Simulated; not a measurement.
# C₄H₇F₃: a spread of methods and bases

How do the results and run time of C₄H₇F₃ respond when the settings are drawn wide?

Program: an electronic-structure code, Gaussian basis. Level of theory: the settings change from run to run. These are calculated values, not measurements.

## 1. The relaxed structure

An earlier PBE0-D4 in a triple-zeta def2 set relaxation fixed the geometry.

SMILES `CC(F)CC(F)F`, 14 atoms, charge 0, spin multiplicity 1.

Atoms are counted from 1 here; the program's logs count them from 0.

Bond lengths: C1–C2 1.506 Å, C1–H8 1.092 Å, C1–H9 1.091 Å, C1–H10 1.092 Å, C2–F3 1.396 Å, C2–C4 1.513 Å, C2–H11 1.095 Å, C4–C5 1.504 Å, C4–H12 1.093 Å, C4–H13 1.094 Å, C5–F6 1.362 Å, C5–F7 1.359 Å, C5–H14 1.093 Å. Angles: C2–C1–H8 110.3°, C2–C1–H9 110.2°, C2–C1–H10 110.6°, H8–C1–H9 108.4°, H8–C1–H10 108.6°, H9–C1–H10 108.7°, C1–C2–F3 108.6°, C1–C2–C4 113.3°, C1–C2–H11 110.6°, F3–C2–C4 107.9°, F3–C2–H11 106.2°, C4–C2–H11 110.0°, C2–C4–C5 112.9°, C2–C4–H12 109.5°, C2–C4–H13 110.0°, C5–C4–H12 108.4°, C5–C4–H13 107.9°, H12–C4–H13 108.1° and more.

Coordinates:

```mol
C4H7F3
  3D, bonds by distance, orders not assigned

 14 13  0  0  0  0  0  0  0  0999 V2000
   -0.1147   -1.9380   -0.2686 C   0  0
   -0.0592   -0.6180    0.4542 C   0  0
    1.0452   -0.6230    1.3087 F   0  0
    0.0788    0.5669   -0.4758 C   0  0
    0.0893    1.8831    0.2525 C   0  0
   -1.1098    2.0878    0.8648 F   0  0
    0.2630    2.8978   -0.6344 F   0  0
   -1.0052   -1.9874   -0.8990 H   0  0
   -0.1546   -2.7593    0.4481 H   0  0
    0.7670   -2.0679   -0.9003 H   0  0
   -0.9391   -0.4915    1.0934 H   0  0
    1.0095    0.4781   -1.0430 H   0  0
   -0.7526    0.5828   -1.1861 H   0  0
    0.8696    1.9594    1.0144 H   0  0
  1  2  8  0
  2  3  8  0
  2  4  8  0
  4  5  8  0
  5  6  8  0
  5  7  8  0
  1  8  8  0
  1  9  8  0
  1 10  8  0
  2 11  8  0
  4 12  8  0
  4 13  8  0
  5 14  8  0
M  END
```

## 2. PBE/def2-TZVP

This run has D3(BJ) with three-body dispersion.

Input file in.yaml:

```yaml
crystal:
  periodic: [false, false, false]
  atoms:
    - {symbol: C, position_ang: [-0.114663, -1.938028, -0.268554]}
    - {symbol: C, position_ang: [-0.059236, -0.617974, 0.454177]}
    - {symbol: F, position_ang: [1.045226, -0.623007, 1.308706]}
    - {symbol: C, position_ang: [0.078816, 0.566855, -0.475842]}
    - {symbol: C, position_ang: [0.089254, 1.883061, 0.252455]}
    - {symbol: F, position_ang: [-1.109757, 2.087750, 0.864798]}
    - {symbol: F, position_ang: [0.262997, 2.897768, -0.634405]}
    - {symbol: H, position_ang: [-1.005164, -1.987409, -0.898962]}
    - {symbol: H, position_ang: [-0.154566, -2.759325, 0.448138]}
    - {symbol: H, position_ang: [0.766950, -2.067873, -0.900303]}
    - {symbol: H, position_ang: [-0.939135, -0.491487, 1.093424]}
    - {symbol: H, position_ang: [1.009469, 0.478127, -1.043047]}
    - {symbol: H, position_ang: [-0.752557, 0.582830, -1.186107]}
    - {symbol: H, position_ang: [0.869567, 1.959412, 1.014421]}
basis:
  gaussian: {orbitals: def2-TZVP}
hamiltonian: {xc: {name: PBE}, dispersion: d3bjatm}
```

Started as:

```
$ dft run in.yaml --threads 4 --pin off --events-out ev --progress --plain --max-ram 11315MiB
```

Log:

```text
Functional definition: PBE
  name "PBE"
  cite "Perdew, Burke & Ernzerhof, Phys. Rev. Lett. 77, 3865 (1996) doi:10.1103/PhysRevLett.77.3865"
  parent pbe
  parameter kappa = 0.804
  parameter beta = 0.06672455060314922
  exchange = pbe_x(kappa = kappa, mu = beta*pi^2/3)
  correlation = pbe_c(beta = beta)
1496 factors; their error is unknown
mean field evaluation 1: about -12392.5208 eV, gradient 7.6e1 eV
mean field evaluation 2: about -12379.6320 eV, gradient 1.0e2 eV
mean field evaluation 4: about -12404.8144 eV, gradient 8.8e0 eV
mean field evaluation 8: about -12404.9364 eV, gradient 1.5e-1 eV
mean field evaluation 16: about -12404.8837 eV, gradient 9.2e-4 eV
mean field -12404.88367684 eV, -455.8710667915 hartree, gradient 2.9e-5 eV, S^2 0.000000; 0 other end points of the search recorded, 0 dependent functions left out
reference -12404.88371464 eV, -455.8710681807 hartree; 29, 29 occupied and 230, 230 virtual orbitals, 1496 factors
Total energy: -12405.14639133 eV, -455.8807213713 hartree
```

Run time: 2.3 s. Hardware: 4 threads of Arm Neoverse V2, shared host; peak memory 0.34 GiB.

## 3. BLYP/STO-3G

Set apart from the defaults: atoms shaken by 0.15 Å, the search for lower states set to off.

Input file in.yaml:

```yaml
crystal:
  periodic: [false, false, false]
  atoms:
    - {symbol: C, position_ang: [-0.226782, -2.234176, -0.237296]}
    - {symbol: C, position_ang: [-0.093814, -0.437719, 0.350255]}
    - {symbol: F, position_ang: [1.132559, -0.763245, 1.336718]}
    - {symbol: C, position_ang: [-0.106434, 0.393087, -0.578221]}
    - {symbol: C, position_ang: [-0.158819, 1.823538, 0.005932]}
    - {symbol: F, position_ang: [-1.329328, 1.874223, 0.685407]}
    - {symbol: F, position_ang: [0.461842, 2.926829, -0.654882]}
    - {symbol: H, position_ang: [-1.032945, -1.946408, -0.867256]}
    - {symbol: H, position_ang: [-0.022267, -2.863427, 0.461683]}
    - {symbol: H, position_ang: [0.577722, -1.725464, -0.621182]}
    - {symbol: H, position_ang: [-0.988956, -0.633454, 1.139400]}
    - {symbol: H, position_ang: [1.256804, 0.349394, -1.230293]}
    - {symbol: H, position_ang: [-0.646890, 0.668102, -0.957506]}
    - {symbol: H, position_ang: [0.738208, 1.956198, 0.948447]}
basis:
  gaussian: {orbitals: STO-3G}
hamiltonian: {xc: {name: BLYP}}
scf: {lower_state_search: off}
output: {forces: true}
```

The command is unchanged.

Log, cut to the lines that bear on the results:

```text
Functional definition: BLYP
  name "BLYP"
  cite "Becke, Phys. Rev. A 38, 3098 (1988) doi:10.1103/PhysRevA.38.3098"
  cite "Lee, Yang & Parr, Phys. Rev. B 37, 785 (1988) doi:10.1103/PhysRevB.37.785"
[...]
611 factors; integrals over basis functions are off by at most 3.9e-5 eV
[...]
mean field -12219.92086560 eV, -449.0738088509 hartree, gradient 5.9e-6 eV, S^2 0.000000; 0 other end points of the search recorded, 0 dependent functions left out
[...]
reference -12219.92111380 eV, -449.0738179722 hartree; 29, 29 occupied and 13, 13 virtual orbitals, 611 factors
Total energy: -12219.92111380 eV, -449.0738179722 hartree
Atom 0 at    -0.226782    -2.234176    -0.237296 Å, force    -1.300262     9.331983    -4.449181 eV/Å
Atom 1 at    -0.093814    -0.437719     0.350255 Å, force    -1.011599   -17.109328    18.023382 eV/Å
[...]
Atom 6 at     0.461842     2.926829    -0.654882 Å, force    -1.996948     0.486873    -2.196887 eV/Å
Atom 7 at    -1.032945    -1.946408    -0.867256 Å, force    -1.837222    -1.710383    -0.708186 eV/Å
Atom 8 at    -0.022267    -2.863427     0.461683 Å, force     0.522469    -5.287659     5.681446 eV/Å
Atom 9 at     0.577722    -1.725464    -0.621182 Å, force     3.836322    -1.587601    -2.992348 eV/Å
Atom 10 at    -0.988956    -0.633454     1.139400 Å, force     1.395570     1.795128    -1.736257 eV/Å
Atom 11 at     1.256804     0.349394    -1.230293 Å, force    -4.946570     0.097623     1.443313 eV/Å
Atom 12 at    -0.646890     0.668102    -0.957506 Å, force   -37.827600    14.240166   -29.130892 eV/Å
Atom 13 at     0.738208     1.956198     0.948447 Å, force    -2.092067    -1.615528    -1.310675 eV/Å
Dipole moment:    -0.136190     0.133265    -0.112160 e Å
Checks for a lower state left out: stability, starts, cluster_reference, orbital_swaps, neighbouring_geometries, increment
```

Wall time 0.6 s (4 threads of Arm Neoverse V2, shared host).

Largest force 49.823 eV/Å, dipole 1.06 D.

## 4. r2SCAN/def2-TZVP

Options: charge +1, multiplicity 2, D3(BJ) dispersion, high accuracy, the search for lower states set to full.

Input file in.yaml:

```yaml
crystal:
  periodic: [false, false, false]
  atoms:
    - {symbol: C, position_ang: [-0.114663, -1.938028, -0.268554]}
    - {symbol: C, position_ang: [-0.059236, -0.617974, 0.454177]}
    - {symbol: F, position_ang: [1.045226, -0.623007, 1.308706]}
    - {symbol: C, position_ang: [0.078816, 0.566855, -0.475842]}
    - {symbol: C, position_ang: [0.089254, 1.883061, 0.252455]}
    - {symbol: F, position_ang: [-1.109757, 2.087750, 0.864798]}
    - {symbol: F, position_ang: [0.262997, 2.897768, -0.634405]}
    - {symbol: H, position_ang: [-1.005164, -1.987409, -0.898962]}
    - {symbol: H, position_ang: [-0.154566, -2.759325, 0.448138]}
    - {symbol: H, position_ang: [0.766950, -2.067873, -0.900303]}
    - {symbol: H, position_ang: [-0.939135, -0.491487, 1.093424]}
    - {symbol: H, position_ang: [1.009469, 0.478127, -1.043047]}
    - {symbol: H, position_ang: [-0.752557, 0.582830, -1.186107]}
    - {symbol: H, position_ang: [0.869567, 1.959412, 1.014421]}
basis:
  gaussian: {orbitals: def2-TZVP}
total_charge: 1
magnetization: {spin_polarized: true, initial_magnetization: 1}
hamiltonian: {xc: {name: r2SCAN}, dispersion: d3bj}
accuracy: high
scf: {lower_state_search: full}
```

The command is unchanged.

Log, cut to the lines that bear on the results:

```text
Warning: the engine holds no damping parameters fitted to this dispersion correction and functional, so the run takes those fitted to r2scan beside the three-body term, which d3bj leaves out (hamiltonian.dispersion, under Limitations)
Functional definition: r2SCAN
  name "r2SCAN"
  cite "Furness, Kaplan, Ning, Perdew & Sun, J. Phys. Chem. Lett. 11, 8208 (2020) doi:10.1021/acs.jpclett.0c02405"
  cite "Furness, Kaplan, Ning, Perdew & Sun, J. Phys. Chem. Lett. 11, 9248 (2020) doi:10.1021/acs.jpclett.0c03077"
  parent r2scan
[...]
4793 factors; integrals over basis functions are off by at most 2.2e-8 eV
[...]
mean field -12401.50063669 eV, -455.7467423592 hartree, gradient 9.4e-8 eV, S^2 0.752102; 8 other end points of the search recorded, 0 dependent functions left out
reference -12401.50063920 eV, -455.7467424514 hartree; 29, 28 occupied and 230, 231 virtual orbitals, 4793 factors
Total energy: -12401.57429920 eV, -455.7494494067 hartree
```

It took 64 s on 4 threads of Arm Neoverse V2, shared host; peak memory 2.3 GiB.

⟨S²⟩ 0.752.

## 5. SVWN5/cc-pVTZ

in.yaml: that of step 4 with these lines changed.

```diff
@@ -18,7 +18,4 @@
 basis:
-  gaussian: {orbitals: def2-TZVP}
-total_charge: 1
-magnetization: {spin_polarized: true, initial_magnetization: 1}
-hamiltonian: {xc: {name: r2SCAN}, dispersion: d3bj}
-accuracy: high
-scf: {lower_state_search: full}
+  gaussian: {orbitals: cc-pVTZ}
+hamiltonian: {xc: {name: SVWN5}}
+output: {forces: true}
```

Launched as before.

Log, cut to the lines that bear on the results:

```text
Functional definition: SVWN5
  name "SVWN5"
  cite "Dirac, Proc. Camb. Phil. Soc. 26, 376 (1930) doi:10.1017/S0305004100016108"
  cite "Slater, Phys. Rev. 81, 385 (1951) doi:10.1103/PhysRev.81.385"
  cite "Vosko, Wilk & Nusair, Can. J. Phys. 58, 1200 (1980) doi:10.1139/p80-159"
[...]
1514 factors; their error is unknown
[...]
mean field -12326.89451030 eV, -453.0050177845 hartree, gradient 3.0e-5 eV, S^2 0.000000; 0 other end points of the search recorded, 0 dependent functions left out
[...]
reference -12326.89454446 eV, -453.0050190395 hartree; 29, 29 occupied and 279, 279 virtual orbitals, 1514 factors
Total energy: -12326.89454446 eV, -453.0050190395 hartree
Atom 0 at    -0.114663    -1.938028    -0.268554 Å, force     0.016877     0.517643     0.266162 eV/Å
Atom 1 at    -0.059236    -0.617974     0.454177 Å, force     0.382906    -0.061299    -0.391065 eV/Å
[...]
Atom 4 at     0.089254     1.883061     0.252455 Å, force    -0.306874    -0.171466    -0.380765 eV/Å
Atom 5 at    -1.109757     2.087750     0.864798 Å, force     0.042841    -0.084596    -0.048172 eV/Å
Atom 6 at     0.262997     2.897768    -0.634405 Å, force    -0.017764    -0.091566     0.018371 eV/Å
Atom 7 at    -1.005164    -1.987409    -0.898962 Å, force    -0.229804    -0.011068    -0.165690 eV/Å
Atom 8 at    -0.154566    -2.759325     0.448138 Å, force    -0.010026    -0.202272     0.196694 eV/Å
Atom 9 at     0.766950    -2.067873    -0.900303 Å, force     0.241232    -0.002281    -0.160972 eV/Å
Atom 10 at    -0.939135    -0.491487     1.093424 Å, force    -0.303716     0.085164     0.192144 eV/Å
Atom 11 at     1.009469     0.478127    -1.043047 Å, force     0.272407    -0.050294    -0.148063 eV/Å
Atom 12 at    -0.752557     0.582830    -1.186107 Å, force    -0.248131     0.030531    -0.189561 eV/Å
Atom 13 at     0.869567     1.959412     1.014421 Å, force     0.291664    -0.029870     0.289562 eV/Å
Dipole moment:    -0.046112    -0.391772    -0.206949 e Å
```

It took 2.2 s on 4 threads of Arm Neoverse V2, shared host; peak memory 0.44 GiB.

Largest force 0.642 eV/Å, dipole 2.14 D.

(Part 1 of 2 ends here.)
